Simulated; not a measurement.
# Ga2O3: levels of theory, part 4 of 4

Aim: for Ga2O3, compare levels of theory; the runs are relaxing cell and atoms, dielectric response, single point and GW levels.

DFT PBEsol, scalar-relativistic, plane waves, PAW, and further levels as typed in the inputs.

## (6) GW levels: G0W0 on PBEsol

It takes the final geometry of step 2.

input.yaml reads:

```yaml
crystal:
  lattice:
    - [6.1382649361, -1.5237530466, 0.0079175456]
    - [6.1382649361, 1.5237530466, 0.0079175456]
    - [-1.3857853595, 0.0, 5.6429613891]
  atoms:
    - { symbol: Ga, position: [0.0904906082, 0.0904906082, 0.7952865045] }
    - { symbol: Ga, position: [0.9095093918, 0.9095093918, 0.2047134955] }
    - { symbol: Ga, position: [0.6587629509, 0.6587629509, 0.3144563803] }
    - { symbol: Ga, position: [0.3412370491, 0.3412370491, 0.6855436197] }
    - { symbol: O, position: [0.1652458396, 0.1652458396, 0.1095473116] }
    - { symbol: O, position: [0.8347541604, 0.8347541604, 0.8904526884] }
    - { symbol: O, position: [0.1732306927, 0.1732306927, 0.5627647] }
    - { symbol: O, position: [0.8267693073, 0.8267693073, 0.4372353] }
    - { symbol: O, position: [0.496262944, 0.496262944, 0.2559591814] }
    - { symbol: O, position: [0.503737056, 0.503737056, 0.7440408186] }
scf:
  occupations: { method: fixed }
output:
  forces: false
  stress: false
  eigenvalues: true
kpoints:
  mp_grid: { grid: [3, 3, 2] }
hamiltonian:
  xc: pbesol
gw:
  n_empty_bands: 200
  ecut_chi: 130
  qp_bands: [v1, c1]
  qp_kpoints: [[0, 0, 0]]
```

On the command line:

```console
> dft run input.yaml --threads 4 --pin off --max-ram 12288MiB --backend cpu --events-out ev --progress --plain --runs-dir out
```

Output:

```text
Warning: RAYON_NUM_THREADS=4 ignored (pool sized by the plan → 4); use --threads N
Engine: dft, x86_64-unknown-linux-gnu
Pseudopotentials: kind: paw
Pseudopotential: Ga, paw, valence charge 13, recommended cutoff 420 eV (normal), Ga.paw
Pseudopotential: O, paw, valence charge 6, recommended cutoff 420 eV (normal), O.paw
Functional definition: PBEsol
  exchange = pbesol_x
  correlation = pbesol_c
Crystal: 10 atoms, lattice volume = 105.593 Å³
Basis set: ecut = 420 eV, 2045 PW (Γ)
Bands: 54, of which v1, the nominal top of the filled ones, is band 44 counted from 1 (43 counted from 0)
Symmetry: 4 space group operations
Space group: C2/m (ITA 12), of the structure as read, at distance tolerance 4.7e-5 Å
k-points: 8 of 18
Non-local potential: Ga, projectors of the file, l = 0: 2, l = 1: 2, l = 2: 3, l = 3: 1
Non-local potential: O, projectors of the file, l = 0: 2, l = 1: 2, l = 2: 1
PAW form: soft (Blöchl's): semilocal exchange-correlation on the pseudo side does not see the compensation charge
PAW frozen core: Ga, regenerated for the run's functional, and the local potential with it (the file was generated under x = pbe(κ = 0.804, μ = 0.2195149727645171), c = pbe(β = 0.06672455060314922))
PAW frozen core: O, regenerated for the run's functional, and the local potential with it (the file was generated under x = pbe(κ = 0.804, μ = 0.2195149727645171), c = pbe(β = 0.06672455060314922))
PAW one-centre angular grid: Ga, 590 points (default); XC on 64 Gauss nodes
PAW one-centre angular grid: O, 110 points (default); XC on 64 Gauss nodes
Initial density: superposition of atomic densities (neutral atoms: chi_scale 0, normalization atom), corrected by the library's trained network
Initial wavefunctions: pseudopotential atomic-orbital guess
Functional: x = pbesol(κ = 0.804, μ = 0.12345679012345678), c = pbesol(β = 0.046)
SCF iter   1: F=—  HF=-18341.742795 eV  |F-HF|=—  |Δ(HF+E_count)|=         —  Δρ=1.52e-2  dr2=1.84e-1  ethr=1.77e-3  ⟨swp⟩=5.0  Hψ=1370  notcnv=0  defer=64
preconditioner: auto → Resta (q_TF=auto, 2.647 Å⁻¹)  ε∞=4.7  [insulator: Δε(μ)=2.103 eV  Ē_g=17.564 eV  n_scr=34 (ndim 8)  ℏωp=33.9 eV  f_vac=0.015  ε∞_Penn≈4.7]
SCF iter   2: F=—  HF=-18341.689080 eV  |F-HF|=—  |Δ(HF+E_count)|=   5.37e-2  Δρ=1.95e-3  dr2=2.22e-3  ethr=2.09e-4  ⟨swp⟩=2.0  Hψ=633  notcnv=0  defer=64
SCF iter   3: F=—  HF=-18341.689206 eV  |F-HF|=—  |Δ(HF+E_count)|=   1.27e-4  Δρ=1.02e-3  dr2=6.91e-4  ethr=2.52e-6  ⟨swp⟩=2.1  Hψ=668  notcnv=0  defer=64
SCF iter   4: F=—  HF=-18341.689382 eV  |F-HF|=—  |Δ(HF+E_count)|=   1.76e-4  Δρ=3.77e-4  dr2=1.20e-4  ethr=7.85e-7  ⟨swp⟩=2.5  Hψ=794  notcnv=0  defer=54
SCF iter   5: F=—  HF=-18341.689328 eV  |F-HF|=—  |Δ(HF+E_count)|=   5.34e-5  Δρ=1.04e-4  dr2=1.03e-5  ethr=1.36e-7  ⟨swp⟩=2.0  Hψ=702  notcnv=0  defer=34
SCF iter   6: F=—  HF=-18341.689337 eV  |F-HF|=—  |Δ(HF+E_count)|=   8.87e-6  Δρ=1.67e-5  dr2=2.32e-7  ethr=1.17e-8  ⟨swp⟩=2.0  Hψ=752  notcnv=0  defer=33
SCF iter   7: F=-18341.689337 eV  HF=-18341.689337 eV  |F-HF|=5.69e-8  |Δ(HF+E_count)|=   5.19e-8  Δρ=8.33e-6  dr2=5.45e-8  ethr=1.14e-10  ⟨swp⟩=9.8  Hψ=1661  notcnv=0
SCF 1 converged in 7 iterations: F = -18341.689337 eV  dr2 = 5.45e-8
NSCF: frozen V_eff on 8 k-points
G₀W₀ screening: q 1/8
G₀W₀ screening: q 2/8 (q-point 3)
G₀W₀ screening: q 3/8 (q-point 4)
G₀W₀ screening: q 4/8 (q-point 5)
G₀W₀ screening: q 5/8 (q-point 6)
G₀W₀ screening: q 6/8 (q-point 7)
G₀W₀ screening: q 7/8 (q-point 8)
G₀W₀ screening: q 8/8 (q-point 2)
G₀W₀ self-energy: k 1/1
NSCF: frozen V_eff on 1 k-points
NSCF: frozen V_eff on 1 k-points
NSCF: frozen V_eff on 1 k-points
NSCF: frozen V_eff on 1 k-points
NSCF: frozen V_eff on 1 k-points
NSCF: frozen V_eff on 1 k-points
NSCF: frozen V_eff on 1 k-points
SCF converged after 7 iterations
Free energy (F): -18341.689337 eV
Harris-Foulkes:  -18341.689337 eV  (|F-HF|=5.69e-8)
Internal energy: -18341.689337 eV  (E = F + TS)
E sigma→0 (E₀):  -18341.689337 eV
Fermi energy:    7.936981 eV
--- Per-component energies (eV) ---
  E_band       = -113.859308
  E_kinetic    = 1515.788910
  E_local      = -9120.240257  (includes V_loc(G=0)·N_el)
  E_nonlocal   = 2026.908525
  E_hartree    = 4085.829208
  E_xc         = -704.393995
  E_vxc        = -786.205396  (∫ρ·V_xc dr)
  E_paw        = -8749.507162  (= ΣΔE_a)
  E_vpaw       = -1921.781783  (= ΣTr[D̂ρ^β])
  E_aug_tail   = 0.014256  (compensation charges beyond the density's cutoff)
  E_ewald      = -7399.752460
  E_core_change = 3.663639  (= ΣΔE_core)
  E_smearing   = -0.000000  (= −TS)
  E_closure    = -0.000000  (closes the sum)
  Σ components = -18341.689337   (vs F -18341.689337, Δ=0.00e0)
--- Band table (eV; the first three rows and the last of 8) ---
  k-point 0: bands = ["-10.8812", "-9.7042", "-9.6864", "-9.5760", "-9.0927", "-9.0849", "-5.0122", "-4.9819", "-4.9765", "-4.9271", "-4.7985", "-4.7889", "-4.7872", "-4.7735", "-4.7222", "-4.5947", "-4.5925", "-4.5864", "-4.5488", "-4.5365", "-4.5159", "-4.5132", "-4.4565", "-4.3689", "-4.2145", "-4.1703", "0.9067", "1.9759", "3.1444", "3.7466", "4.3928", "5.2853", "5.3647", "5.7272", "5.9589", "6.0579", "6.2870", "6.3658", "6.9874", "7.2666", "7.2787", "7.4629", "7.6606", "7.9370", "10.1693", "13.4751", "14.4845", "14.5267", "15.5338", "16.4904", "17.1561", "17.2267", "18.9713", "20.0958"]
  k-point 1: bands = ["-10.6030", "-10.1374", "-9.7021", "-9.4240", "-9.1946", "-9.0407", "-4.9847", "-4.9801", "-4.9659", "-4.9525", "-4.9002", "-4.8904", "-4.7481", "-4.7144", "-4.7143", "-4.6443", "-4.6426", "-4.5990", "-4.5613", "-4.5578", "-4.5095", "-4.4597", "-4.4535", "-4.3786", "-4.2939", "-3.8786", "1.8040", "2.0305", "2.8670", "3.6426", "4.7035", "5.2106", "5.3954", "5.6879", "5.9050", "5.9233", "6.0278", "6.3696", "6.4087", "6.5284", "7.2820", "7.3079", "7.4518", "7.6483", "12.5567", "12.6917", "14.5101", "14.9846", "15.5204", "15.5875", "17.6162", "17.6928", "19.3755", "19.4776"]
  k-point 2: bands = ["-10.1502", "-9.5926", "-9.4761", "-9.3400", "-9.0980", "-9.0900", "-4.9149", "-4.8764", "-4.8519", "-4.8457", "-4.8099", "-4.7741", "-4.7524", "-4.7365", "-4.6951", "-4.6607", "-4.6555", "-4.5471", "-4.5359", "-4.5204", "-4.4954", "-4.4201", "-4.1776", "-4.0654", "-3.9141", "-3.7995", "1.2193", "1.5949", "1.7954", "2.8655", "3.4435", "4.2694", "4.3767", "4.4777", "5.2074", "5.3104", "5.5448", "5.9823", "6.7025", "6.7431", "6.9367", "7.2046", "7.3388", "7.8853", "13.5052", "13.8975", "14.5740", "15.5048", "16.6248", "16.9698", "17.1474", "17.8868", "18.3951", "18.8674"]
  k-point 7: bands = ["-9.8873", "-9.6862", "-9.5672", "-9.3396", "-9.2326", "-9.0733", "-4.8900", "-4.8749", "-4.8479", "-4.8192", "-4.7720", "-4.7592", "-4.7466", "-4.7364", "-4.7290", "-4.6643", "-4.6131", "-4.5921", "-4.5330", "-4.5085", "-4.4723", "-4.4696", "-4.4123", "-4.2463", "-3.8002", "-3.7135", "2.0809", "2.2169", "2.3576", "2.4561", "3.5046", "3.5741", "3.9444", "4.4928", "4.9616", "5.3483", "5.5696", "5.6217", "6.5182", "6.7680", "6.7889", "7.0516", "7.1210", "7.5955", "14.4989", "14.6488", "15.2997", "15.3915", "16.5304", "16.8148", "17.7627", "17.8711", "19.3895", "19.4139"]
--- G₀W₀: ω_p = 33.8986 eV, 18 q-points, 200 empty bands' worth ---
  eigenvalues of the whole cell's RPA ε∞ on this k-mesh (on a slab, of 1 + 4πα/V) = 4.3733, 4.7109, 4.8836; static W/v taken at q = 0 is 0.209745
  GN-PPA: 589464/2298065 pairs with Re ω̃² < 0 across q-mesh
    ik  band        ε_KS         Σx   Σc(E_QP)       V_xc       Z   E_QP_lin       E_QP  E_QP is
     0    44      7.9370   -27.6626     5.1428   -21.7715  0.7899     7.1855     7.1887  root
     0    45     10.1693   -12.2113    -3.5095   -16.8130  0.8400    11.2653    11.2615  root
```

Run time: 21 s. Hardware: 4 threads of Intel Xeon Platinum 8488C (Sapphire Rapids), shared host; peak memory 0.82 GiB.

Among the states corrected, the gap goes from 2.23 eV (Kohn–Sham) to 4.07 eV (quasiparticle); Z lies between 0.79 and 0.84.

## (7) The runs side by side

What follows sums up all 4 parts.

| step | level | k mesh | volume (Å³/atom) | pressure (GPa) | energy (eV) | gap on the mesh (eV) | time |
| --- | --- | --- | --- | --- | --- | --- | --- |
| 2 | PBEsol | 6×6×4 | 10.56 | 0.0 | -18341.827 | 2.24 | 29 s |
| 4 | r2SCAN | 6×6×4 | 10.56 | n/a | -18577.838 | 2.99 | 10 s |
| 5 | HSE06 | 3×3×2 | 10.56 | n/a | -18541.326 | 4.15 | 2.5 min |

Totals of different systems or levels have different zeros; only balanced differences at one level mean anything.

The GW runs:

| step | empty bands | cutoff of χ (eV) | Kohn–Sham gap (eV) | quasiparticle gap (eV) | time |
| --- | --- | --- | --- | --- | --- |
| 6 | 200 | 130 | 2.23 | 4.07 | 21 s |

| quantity | value |
| --- | --- |
| relaxed cell, step 2 (conventional) | a = 12.277 Å, b = 3.048 Å, c = 5.811 Å, α = 90.00°, β = 103.72°, γ = 90.00° |
| ε∞, principal values (step 3) | 4.11, 4.21, 4.22 |

**Reading.** G0W0 opens the gap by +1.84 eV; its convergence with bands and cutoff was not tested here.
